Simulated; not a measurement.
Program: an electronic-structure code.

The input (input.yaml):

```yaml
crystal:
  lattice:
    - [-4.7606, -2.748534, 4.331333]
    - [4.7606, -2.748534, 4.331333]
    - [0.0, 5.497067, 4.331333]
  atoms:
    - { symbol: Al, position: [0.39003922, 0.35126888, 0.3242998] }
    - { symbol: Al, position: [0.18202638, 0.14574284, 0.10040376] }
    - { symbol: Al, position: [0.69842167, 0.66098193, 0.62475308] }
    - { symbol: Al, position: [0.91089018, 0.85339502, 0.79847699] }
    - { symbol: O, position: [0.47216012, 0.60597067, 0.72821887] }
    - { symbol: O, position: [0.82155985, 0.41462829, 0.5741994] }
    - { symbol: O, position: [0.64190754, 0.74749529, 0.37461963] }
    - { symbol: O, position: [0.64390453, 0.41809043, 0.20621135] }
    - { symbol: O, position: [0.26981061, 0.61971969, 0.37740897] }
    - { symbol: O, position: [0.45995717, 0.26483775, 0.57432617] }
    - { symbol: Al, position: [0.92791679, 0.89466642, 0.33887273] }
    - { symbol: Al, position: [0.72097115, 0.70133797, 0.13136402] }
    - { symbol: Al, position: [0.17517991, 0.19375965, 0.58857404] }
    - { symbol: Al, position: [0.41205039, 0.33024117, 0.81629625] }
    - { symbol: O, position: [0.93940588, 0.10815331, 0.69417013] }
    - { symbol: O, position: [0.35180453, 0.8440661, 0.58672695] }
    - { symbol: O, position: [0.14953047, 0.24538118, 0.35545315] }
    - { symbol: O, position: [0.14761527, 0.92179168, 0.21025519] }
    - { symbol: O, position: [0.78464062, 0.10097202, 0.38146631] }
    - { symbol: O, position: [0.94436604, 0.74511852, 0.56994831] }
    - { symbol: Al, position: [0.90325686, 0.35773308, 0.81727792] }
    - { symbol: Al, position: [0.69211643, 0.16094021, 0.61931527] }
    - { symbol: Al, position: [0.18546494, 0.66791135, 0.11913401] }
    - { symbol: Al, position: [0.39832018, 0.81123995, 0.327371] }
    - { symbol: O, position: [0.94777005, 0.62074189, 0.26087916] }
    - { symbol: O, position: [0.29885195, 0.42386785, 0.05731928] }
    - { symbol: O, position: [0.12415313, 0.75639331, 0.87374643] }
    - { symbol: O, position: [0.14223015, 0.40040831, 0.74863191] }
    - { symbol: O, position: [0.78889369, 0.62338347, 0.89080832] }
    - { symbol: O, position: [0.95012317, 0.23151279, 0.04644867] }
    - { symbol: Al, position: [0.42910066, 0.87407391, 0.84800978] }
    - { symbol: Al, position: [0.19421116, 0.66195427, 0.6320234] }
    - { symbol: Al, position: [0.70614224, 0.15435123, 0.10623459] }
    - { symbol: Al, position: [0.86563008, 0.36125586, 0.32930601] }
    - { symbol: O, position: [0.46885296, 0.09739907, 0.21223154] }
    - { symbol: O, position: [0.82480763, 0.91635773, 0.05875208] }
    - { symbol: O, position: [0.64774533, 0.25480413, 0.86456983] }
    - { symbol: O, position: [0.64508175, 0.89943999, 0.70580403] }
    - { symbol: O, position: [0.31229207, 0.10707116, 0.882383] }
    - { symbol: O, position: [0.45172956, 0.73907968, 0.08108284] }
    - { symbol: O, position: [0.20737487, 0.98951755, 0.50361413], spin: 1.0 }
magnetization:
  spin_polarized: true
basis:
  ecutwfc: 420.0
kpoints:
  mp_grid: { grid: [1, 1, 1] }
hamiltonian:
  xc: pbe
  dispersion: d3bj
  pseudopotentials: { kind: paw, paw: { folder: soft_1 } }
scf:
  occupations: { method: fermi_dirac, width: 0.05 }
  lower_state_search: "off"
  max_iter: 92
md:
  timestep: 1
  n_steps: 25
  ensemble: nve
  temperature: 2100.0
  initial_velocities: maxwell_boltzmann
  seed: 166139
  friction: 0.005
  temperature_schedule: [{ n_steps: 10, end_temperature: 100.0 }]
```

Launched with:

```bash
$ dft run input.yaml --threads 2 --pin off --max-ram 5120MiB --backend cpu --events-out ev --progress --plain --runs-dir out
```

Q: Does this input run?

A: The program refused the input.

```
Error: invalid value for `md.friction`: only applies to ensemble: nvt_langevin or npt_langevin — drop it or switch ensemble
```

The PBE-D3(BJ) dynamics run behind this (41 atoms in its input) lasted 0.02 s of wall time on 2 threads of Arm Neoverse V2. The host was shared, so the time is rough. The program was a development build.
